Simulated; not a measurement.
**ReSe2 under changes of volume**

One of the cells (20.683 Å³/atom); the others are scaled copies at fixed shape and fractional positions:

```
CELL_PARAMETERS angstrom
6.60650 0.00000 0.00000
-3.25054 5.88107 0.00000
-1.73319 -1.20207 6.38798
ATOMIC_POSITIONS crystal
Re 0.25260 0.69730 0.50570
Re 0.74740 0.30270 0.49430
Re 0.69620 0.69800 0.50630
Re 0.30380 0.30200 0.49370
Se 0.01070 0.87790 0.29110
Se 0.98930 0.12210 0.70890
Se 0.01700 0.63800 0.77800
Se 0.98300 0.36200 0.22200
Se 0.51250 0.64000 0.77720
Se 0.48750 0.36000 0.22280
Se 0.51070 0.87790 0.29110
Se 0.48930 0.12210 0.70890
```

| Property | Result |
| --- | --- |
| Program | unnamed code |
| Functional | PBE |
| Potentials or basis | built-in PAW polarizable |
| Cutoff | 420 eV (not typed: the program's choice for these potentials) |
| k mesh | 5 × 5 × 4 |
| Occupations | fermi-dirac, width 0.05 eV |
| Spin | no spin polarisation |

| volume (Å³/atom) | energy over the lowest point (meV/atom) | pressure (GPa) | gap on the mesh (eV) | largest force (eV/Å) |
| --- | --- | --- | --- | --- |
| 19.442 | 121.29 | 18.7 | 0.75 | 4.704 |
| 19.856 | ? | ? | ? | ? |
| 20.269 | 46.18 | 10.7 | 0.73 | 3.487 |
| 20.683 | 22.99 | 7.3 | 0.72 | 2.953 |
| 21.096 | 8.11 | 4.3 | 0.71 | 2.468 |
| 21.510 | 0.70 | 1.5 | 0.70 | 2.031 |
| 21.924 | 0.00 | -0.9 | 0.69 | 1.648 |

Q: What does the run at 19.856 Å³/atom give?

A: Energy over the lowest point 78.60 meV/atom; pressure 14.5 GPa; gap on the mesh 0.74 eV; largest force 4.070 eV/Å.

Worked out: A Birch-Murnaghan fit of order 3 (a polynomial in V^(-2/3)) to the other rows has its minimum at 21.76 Å³/atom with B0 = V·E''(V) = 128 GPa and B' = 4.5 at fixed shape and positions, which overstates the stiffness. It gives 78.55 meV/atom at 19.856 Å³/atom, against the run's 78.60, and -dE/dV = 14.5 GPa, against 14.5. A straight line through the other rows of the gap, of slope -0.499 eV per unit of ln V, gives 0.74 eV, against the run's 0.74.

Energies are extrapolated to zero smearing.

Caveats: odd divisions of the mesh miss points on the zone boundary, where band edges often lie, so the gap on the mesh can be too wide; spin-orbit coupling is left out, which moves the levels of the heavy elements; forces of over 1 eV/Å show positions far from the minimum, so gaps and moduli don't describe the material at rest.

A mesh can miss the band edges.

Time and hardware: 7 timed runs behind this (PBE single point; inputs of 12 atoms) took 32 to 52 s of wall time each (median 49 s), on 2 threads of Arm Neoverse V2. Launch command: `dft run input.yaml --threads 2 --pin off --max-ram 5120MiB --backend cpu --events-out ev --progress --plain --runs-dir out`. The hosts were shared, and the program was a development build.
